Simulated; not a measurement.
# Ge₂H₄ (triplet): one geometry, many settings

Aim: run Ge₂H₄ (triplet) at one geometry under a spread of methods and options, and see what each costs and gives.

Method: the settings change from run to run; program: unnamed code, Gaussian basis.

15 further runs of the same task are left out: 4 that didn't finish, 11 set aside as unsound or not needed.

**1. The geometry**

The geometry is a PBE0/def2-TZVP stationary point (not a proven minimum). No spin-orbit coupling is included. The filled d shell of Ge may be among the frozen orbitals whatever the setting's name suggests; the logs give the count.

6 atoms, charge 0, spin multiplicity 3.

Atoms are counted from 1 here; the program's logs count them from 0.

Bond lengths: Ge1–Ge2 2.455 Å, Ge1–H3 1.549 Å, Ge1–H4 1.549 Å, Ge2–H5 1.549 Å, Ge2–H6 1.549 Å. Angles: Ge2–Ge1–H3 111.7°, Ge2–Ge1–H4 111.7°, H3–Ge1–H4 107.9°, Ge1–Ge2–H5 111.7°, Ge1–Ge2–H6 111.7°, H5–Ge2–H6 107.9°.

Coordinates:

```xyz
6
charge 0, multiplicity 3
Ge    0.01917    0.00000    1.22762
Ge    0.01917    0.00000   -1.22762
H    -0.69059    1.25228    1.80043
H    -0.69059   -1.25228    1.80043
H    -0.69059    1.25228   -1.80043
H    -0.69059   -1.25228   -1.80043
```

**2. BCCD/cc-pVDZ**

in.yaml reads:

```yaml
crystal:
  periodic: [false, false, false]
  atoms:
    - {symbol: Ge, position_ang: [0.019165, 0.000000, 1.227623]}
    - {symbol: Ge, position_ang: [0.019165, 0.000000, -1.227623]}
    - {symbol: H, position_ang: [-0.690593, 1.252282, 1.800430]}
    - {symbol: H, position_ang: [-0.690593, -1.252282, 1.800430]}
    - {symbol: H, position_ang: [-0.690593, 1.252282, -1.800430]}
    - {symbol: H, position_ang: [-0.690593, -1.252282, -1.800430]}
basis:
  gaussian: {orbitals: cc-pVDZ}
magnetization: {spin_polarized: true, initial_magnetization: 2}
hamiltonian: {xc: {name: B3LYP}}
correlation: {method: bccd, electrons: outside_noble_gas}
scf: {omitted_lower_state_checks: [cluster_reference]}
output: {forces: true}
```

Run with:

```bash
dft run in.yaml --threads 1 --pin off --events-out ev --progress --plain --max-ram 2393MiB
```

Log:

```text
Functional definition: B3LYP
  name "B3LYP"
  cite "Stephens, Devlin, Chabalowski & Frisch, J. Phys. Chem. 98, 11623 (1994) doi:10.1021/j100096a001"
  cite "Becke, Phys. Rev. A 38, 3098 (1988) doi:10.1103/PhysRevA.38.3098"
  cite "Lee, Yang & Parr, Phys. Rev. B 37, 785 (1988) doi:10.1103/PhysRevB.37.785"
  cite "Vosko, Wilk & Nusair, Can. J. Phys. 58, 1200 (1980) doi:10.1139/p80-159"
  parameter a0 = 0.2
  parameter ax = 0.72
  parameter ac = 0.81
  exchange = (1 - a0 - ax)*slater_x + ax*b88_x + a0*exact_x
  correlation = (1 - ac)*vwn_rpa_c + ac*lyp_c
these checks for a lower state are left out or cut short: cluster_reference
826 factors; integrals over basis functions are off by at most 8.6e-4 eV
mean field evaluation 1: about -113099.8363 eV, gradient 7.6e0 eV
mean field evaluation 2: about -113099.8596 eV, gradient 7.6e0 eV
mean field evaluation 4: about -113100.3235 eV, gradient 1.1e0 eV
mean field evaluation 8: about -113100.3345 eV, gradient 1.5e-2 eV
mean field evaluation 16: about -113100.3345 eV, gradient 3.5e-6 eV
mean field -113100.33450613 eV, -4156.3606309399 hartree, gradient 2.5e-6 eV, S^2 2.002267; 0 other end points of the search recorded, 0 dependent functions left out
28 core orbitals not correlated: weight in the atoms' cores, before any rotation towards them, 0.999 or more for the frozen orbitals, at most 0.000 for the correlated occupied ones
reference -113006.45921884 eV, -4152.9107777632 hartree; 7, 5 occupied and 39, 41 virtual orbitals, 826 factors
second order -4.66282818 eV of doubles, -0.30990679 eV of singles
cycle   1  -5.68834813 eV  change   -7.2e-1 eV  update   6.3e-2
cycle   2  -5.92078219 eV  change   -2.3e-1 eV  update   2.2e-2
cycle   3  -5.94531189 eV  change   -2.5e-2 eV  update   7.1e-3
cycle   4  -5.94430597 eV  change    1.0e-3 eV  update   3.3e-3
cycle   5  -5.94297379 eV  change    1.3e-3 eV  update   1.3e-3
cycle   6  -5.94269418 eV  change    2.8e-4 eV  update   4.6e-4
cycle   7  -5.94273104 eV  change   -3.7e-5 eV  update   1.8e-4
cycle   8  -5.94275950 eV  change   -2.8e-5 eV  update   7.7e-5
cycle   9  -5.94274643 eV  change    1.3e-5 eV  update   3.5e-5
cycle  10  -5.94274875 eV  change   -2.3e-6 eV  update   1.5e-5
cycle  11  -5.94274928 eV  change   -5.3e-7 eV  update   6.6e-6
cycle  12  -5.94274803 eV  change    1.2e-6 eV  update   2.6e-6
the calculation of the forces begins
Total energy: -113012.40196687 eV, -4153.1291697253 hartree
Atom 0 at     0.019165     0.000000     1.227623 Å, force     0.057638     0.000000     0.243236 eV/Å
Atom 1 at     0.019165     0.000000    -1.227623 Å, force     0.057637    -0.000000    -0.243236 eV/Å
Atom 2 at    -0.690593     1.252282     1.800430 Å, force    -0.028819     0.064516     0.036239 eV/Å
Atom 3 at    -0.690593    -1.252282     1.800430 Å, force    -0.028819    -0.064516     0.036239 eV/Å
Atom 4 at    -0.690593     1.252282    -1.800430 Å, force    -0.028819     0.064516    -0.036239 eV/Å
Atom 5 at    -0.690593    -1.252282    -1.800430 Å, force    -0.028819    -0.064516    -0.036239 eV/Å
Dipole moment:     0.056370     0.000000    -0.000000 e Å
Checks for a lower state left out: cluster_reference
```

It took 14 s on 1 thread of Arm Neoverse V2, shared host; peak memory 0.32 GiB.

From the report: ⟨S²⟩ of the determinant 2.002 (pure triplet: 2.00); correlation -5.9427 eV; largest double amplitude 0.04.

**3. CASSCF(6,4)/6-31G**

Changes to in.yaml since step 2:

```diff
@@ -10,7 +10,5 @@
 basis:
-  gaussian: {orbitals: cc-pVDZ}
-magnetization: {spin_polarized: true, initial_magnetization: 2}
-hamiltonian: {xc: {name: B3LYP}}
-correlation: {method: bccd, electrons: outside_noble_gas}
-scf: {omitted_lower_state_checks: [cluster_reference]}
+  gaussian: {orbitals: 6-31G}
+magnetization: {spin_polarized: false, initial_magnetization: 2}
+correlation: {active_space: {window: {electrons: 6, orbitals: 4}}}
 output: {forces: true}
```

Launched as before.

Log:

```text
Functional definition: HF
  name "HF"
  cite "Fock, Z. Phys. 61, 126 (1930) doi:10.1007/BF01340294"
  parent pbe
  exchange = exact_x
  correlation = 0
628 factors; integrals over basis functions are off by at most 4.0e-4 eV
mean field evaluation 1: about -112988.9733 eV, gradient 9.7e0 eV
mean field evaluation 2: about -112989.0251 eV, gradient 9.8e0 eV
mean field evaluation 4: about -112989.8673 eV, gradient 1.7e0 eV
mean field evaluation 8: about -112989.8765 eV, gradient 7.2e-4 eV
mean field -112989.87654110 eV, -4152.3013755962 hartree, gradient 2.8e-6 eV, S^2 2.000000; 0 other end points of the search recorded, 0 dependent functions left out
reference -112989.87654110 eV, -4152.3013755962 hartree; 35, 33 occupied and 31, 33 virtual orbitals, 628 factors
state -112989.87711962 eV, -4152.3013968565 hartree
the calculation of the forces begins
Total energy: -112989.87711962 eV, -4152.3013968565 hartree
Atom 0 at     0.019165     0.000000     1.227623 Å, force    -0.112412     0.000000     0.236773 eV/Å
Atom 1 at     0.019165     0.000000    -1.227623 Å, force    -0.112412     0.000000    -0.236773 eV/Å
Atom 2 at    -0.690593     1.252282     1.800430 Å, force     0.056206    -0.048663    -0.016910 eV/Å
Atom 3 at    -0.690593    -1.252282     1.800430 Å, force     0.056206     0.048663    -0.016910 eV/Å
Atom 4 at    -0.690593     1.252282    -1.800430 Å, force     0.056206    -0.048663     0.016910 eV/Å
Atom 5 at    -0.690593    -1.252282    -1.800430 Å, force     0.056206     0.048663     0.016910 eV/Å
Dipole moment:     0.075133    -0.000000    -0.000000 e Å
```

Run time: 3.7 s. Hardware: 1 thread of Arm Neoverse V2, shared host.

From the report: 16 determinants; active occupations 2.00, 2.00, 1.00, 1.00.

**4. CISD/def2-TZVP**

Changes to in.yaml since step 3:

```diff
@@ -10,5 +10,4 @@
 basis:
-  gaussian: {orbitals: 6-31G}
+  gaussian: {orbitals: def2-TZVP, fitting: {mean_field: def2-universal-jkfit}}
 magnetization: {spin_polarized: false, initial_magnetization: 2}
-correlation: {active_space: {window: {electrons: 6, orbitals: 4}}}
-output: {forces: true}
+correlation: {active_space: {ras: {orbitals: [5, 2, 85], electrons: 12, max_holes: 2, max_particles: 2}, fixed_orbitals: true}}
```

The command is unchanged.

Log:

```text
Functional definition: HF
  name "HF"
  cite "Fock, Z. Phys. 61, 126 (1930) doi:10.1007/BF01340294"
  parent pbe
  exchange = exact_x
  correlation = 0
604 factors; integrals over basis functions are off by at most 6.5e-1 eV
mean field evaluation 1: about -113007.7864 eV, gradient 1.2e1 eV
mean field evaluation 2: about -113008.7827 eV, gradient 5.0e0 eV
mean field evaluation 4: about -113008.9221 eV, gradient 4.4e-1 eV
mean field evaluation 8: about -113008.9264 eV, gradient 1.2e-6 eV
mean field -113008.92637334 eV, -4153.0014440189 hartree, gradient 1.2e-6 eV, S^2 2.000000; 0 other end points of the search recorded, 0 dependent functions left out
reference -113008.92637334 eV, -4153.0014440189 hartree; 35, 33 occupied and 85, 87 virtual orbitals, 604 factors
state -113014.80912570 eV, -4153.2176311804 hartree
Total energy: -113014.80912570 eV, -4153.2176311804 hartree
```

Run time: 30 s. Hardware: 1 thread of Arm Neoverse V2, shared host; peak memory 0.52 GiB.

From the report: 392,796 determinants.

**5. CCSD/STO-3G**

Changes to in.yaml since step 4:

```diff
@@ -10,4 +10,5 @@
 basis:
-  gaussian: {orbitals: def2-TZVP, fitting: {mean_field: def2-universal-jkfit}}
-magnetization: {spin_polarized: false, initial_magnetization: 2}
-correlation: {active_space: {ras: {orbitals: [5, 2, 85], electrons: 12, max_holes: 2, max_particles: 2}, fixed_orbitals: true}}
+  gaussian: {orbitals: STO-3G, point_charges: [{charge: -0.50, position_ang: [3.404, 0.110, 0.893]}]}
+magnetization: {spin_polarized: true, initial_magnetization: 2}
+hamiltonian: {xc: {name: r2SCAN}}
+correlation: {method: ccsd, electrons: valence}
```

Same command.

Log:

```text
Functional definition: r2SCAN
  name "r2SCAN"
  cite "Furness, Kaplan, Ning, Perdew & Sun, J. Phys. Chem. Lett. 11, 8208 (2020) doi:10.1021/acs.jpclett.0c02405"
  cite "Furness, Kaplan, Ning, Perdew & Sun, J. Phys. Chem. Lett. 11, 9248 (2020) doi:10.1021/acs.jpclett.0c03077"
  parent r2scan
  parameter k0 = 0.174
  parameter k1 = 0.065
  parameter a1 = 4.9479
  exchange = r2scan_x(k0 = k0, k1 = k1, a1 = a1)
  correlation = r2scan_c
409 factors; integrals over basis functions are off by at most 2.8e-5 eV
mean field evaluation 1: about -111716.0125 eV, gradient 1.2e2 eV
mean field evaluation 2: about -111716.0016 eV, gradient 1.2e2 eV
mean field evaluation 4: about -111324.0245 eV, gradient 2.0e2 eV
mean field evaluation 8: about -111729.1670 eV, gradient 4.9e1 eV
mean field evaluation 16: about -111799.2057 eV, gradient 2.0e-1 eV
mean field evaluation 32: about -111799.1530 eV, gradient 1.7e0 eV
mean field evaluation 64: about -111774.6354 eV, gradient 4.3e1 eV
mean field -111799.20673023 eV, -4108.5450671119 hartree, gradient 2.6e-6 eV, S^2 2.003212; 2 other end points of the search recorded, 0 dependent functions left out
18 core orbitals not correlated: weight in the atoms' cores, before any rotation towards them, 0.999 or more for the frozen orbitals, at most 0.000 for the correlated occupied ones
reference -111721.54603455 eV, -4105.6910891861 hartree; 17, 15 occupied and 5, 7 virtual orbitals, 409 factors
second order -2.02902390 eV of doubles, -1.65102837 eV of singles
cycle   1  -3.80175248 eV  change   -1.9e-1 eV  update   9.2e-2
cycle   2  -4.16482688 eV  change   -3.6e-1 eV  update   5.7e-2
cycle   3  -4.42735076 eV  change   -2.6e-1 eV  update   2.4e-2
cycle   4  -4.44566572 eV  change   -1.8e-2 eV  update   7.8e-3
cycle   5  -4.45363959 eV  change   -8.0e-3 eV  update   3.7e-3
cycle   6  -4.45444392 eV  change   -8.0e-4 eV  update   1.4e-3
cycle   7  -4.45393346 eV  change    5.1e-4 eV  update   6.8e-4
cycle   8  -4.45378925 eV  change    1.4e-4 eV  update   2.3e-4
cycle   9  -4.45383031 eV  change   -4.1e-5 eV  update   9.3e-5
cycle  10  -4.45385047 eV  change   -2.0e-5 eV  update   4.2e-5
cycle  11  -4.45387087 eV  change   -2.0e-5 eV  update   2.0e-5
Total energy: -111725.99990543 eV, -4105.8547659217 hartree
```

It took 8 s on 1 thread of Arm Neoverse V2, shared host.

From the report: ⟨S²⟩ of the determinant 2.003 (pure triplet: 2.00); correlation -4.4539 eV; T1 0.041; largest double amplitude 0.05. The orbitals are Kohn-Sham ones, so correlation energy and T1 don't compare with those on Hartree-Fock orbitals.

**6. CCSDTQ on UHF/STO-3G**

Changes to in.yaml since step 5:

```diff
@@ -10,5 +10,5 @@
 basis:
-  gaussian: {orbitals: STO-3G, point_charges: [{charge: -0.50, position_ang: [3.404, 0.110, 0.893]}]}
+  gaussian: {orbitals: STO-3G}
 magnetization: {spin_polarized: true, initial_magnetization: 2}
-hamiltonian: {xc: {name: r2SCAN}}
-correlation: {method: ccsd, electrons: valence}
+correlation: {method: ccsdtq, electrons: outside_noble_gas}
+output: {forces: true}
```

Same command.

Log:

```text
Functional definition: HF
  name "HF"
  cite "Fock, Z. Phys. 61, 126 (1930) doi:10.1007/BF01340294"
  parent pbe
  exchange = exact_x
  correlation = 0
529 factors; integrals over basis functions are off by at most 3.4e-8 eV
mean field evaluation 1: about -111722.9100 eV, gradient 6.3e0 eV
mean field evaluation 2: about -111722.9150 eV, gradient 6.3e0 eV
mean field evaluation 4: about -111723.6552 eV, gradient 6.8e-1 eV
mean field evaluation 8: about -111723.6688 eV, gradient 3.8e-3 eV
mean field evaluation 16: about -111723.6688 eV, gradient 7.0e-6 eV
mean field -111723.66883551 eV, -4105.7691006823 hartree, gradient 7.0e-6 eV, S^2 2.004001; 0 other end points of the search recorded, 0 dependent functions left out
28 core orbitals not correlated, not the lowest: weight in the atoms' cores, before any rotation towards them, 0.572 or more for the frozen orbitals, at most 0.421 for the correlated occupied ones
reference -111723.66883551 eV, -4105.7691006823 hartree; 7, 5 occupied and 5, 7 virtual orbitals, 529 factors
second order -1.41859740 eV of doubles, -0.00000000 eV of singles
cycle   1  -1.90012597 eV  change   -4.8e-1 eV  update   6.3e-2
cycle   2  -2.20331581 eV  change   -3.0e-1 eV  update   2.7e-2
cycle   3  -2.21862471 eV  change   -1.5e-2 eV  update   6.3e-3
cycle   4  -2.22307234 eV  change   -4.4e-3 eV  update   2.2e-3
cycle   5  -2.22302471 eV  change    4.8e-5 eV  update   9.0e-4
cycle   6  -2.22253261 eV  change    4.9e-4 eV  update   3.4e-4
cycle   7  -2.22262087 eV  change   -8.8e-5 eV  update   1.2e-4
cycle   8  -2.22267556 eV  change   -5.5e-5 eV  update   4.8e-5
cycle   9  -2.22265741 eV  change    1.8e-5 eV  update   2.4e-5
cycle  10  -2.22266063 eV  change   -3.2e-6 eV  update   1.2e-5
cycle  11  -2.22265870 eV  change    1.9e-6 eV  update   6.1e-6
cycle  12  -2.22266055 eV  change   -1.8e-6 eV  update   3.2e-6
cycle  13  -2.22266096 eV  change   -4.1e-7 eV  update   1.8e-6
cycle  14  -2.22266057 eV  change    3.9e-7 eV  update   8.0e-7
the calculation of the forces begins
Total energy: -111725.89149608 eV, -4105.8507819518 hartree
Atom 0 at     0.019165     0.000000     1.227623 Å, force    -1.204637    -0.000000     0.226902 eV/Å
Atom 1 at     0.019165     0.000000    -1.227623 Å, force    -1.204637     0.000000    -0.226902 eV/Å
Atom 2 at    -0.690593     1.252282     1.800430 Å, force     0.602318    -1.253781    -0.573292 eV/Å
Atom 3 at    -0.690593    -1.252282     1.800430 Å, force     0.602318     1.253781    -0.573292 eV/Å
Atom 4 at    -0.690593     1.252282    -1.800430 Å, force     0.602318    -1.253781     0.573292 eV/Å
Atom 5 at    -0.690593    -1.252282    -1.800430 Å, force     0.602318     1.253781     0.573292 eV/Å
Dipole moment:     0.145318    -0.000000     0.000000 e Å
```

It took 2 min on 1 thread of Arm Neoverse V2, shared host; peak memory 1.3 GiB.

From the report: ⟨S²⟩ of the determinant 2.004 (pure triplet: 2.00); correlation -2.2227 eV; T1 0.004; largest double amplitude 0.05.

**7. All runs side by side**

Where basis and cores are those of an earlier UCCSDT(Q)/cc-pVDZ run (-113012.9212 eV), and the state is the same kind, the miss against it is given.

```csv
level,correlated,functions,energy (eV),from UCCSDT(Q) (meV),time
BCCD/cc-pVDZ (on B3LYP orbitals),outside noble gas,74,-113012.4020,519.2,14 s
"CASSCF(6,4)/6-31G",,66,-112989.8771,,3.7 s
CISD/def2-TZVP,outside noble gas,120,-113014.8091,,30 s
"CCSD/STO-3G (beside a point charge, on r2SCAN orbitals)",valence,40,-111725.9999,,8 s
CCSDTQ on UHF/STO-3G,outside noble gas,40,-111725.8915,,2 min
```

**8. Outcome**

| quantity | value |
| --- | --- |
| runs | 5 |
| quickest | CASSCF(6,4)/6-31G, 3.7 s |
| slowest | CCSDTQ on UHF/STO-3G, 2 min |

In words: Total energies in different bases, with other cores or another treatment of relativity can't be set against each other. CCSDTQ on UHF/STO-3G took 32 times as long as CASSCF(6,4)/6-31G; the jobs differ in more than the method. Cores frozen from Kohn-Sham orbitals shift the total energy.
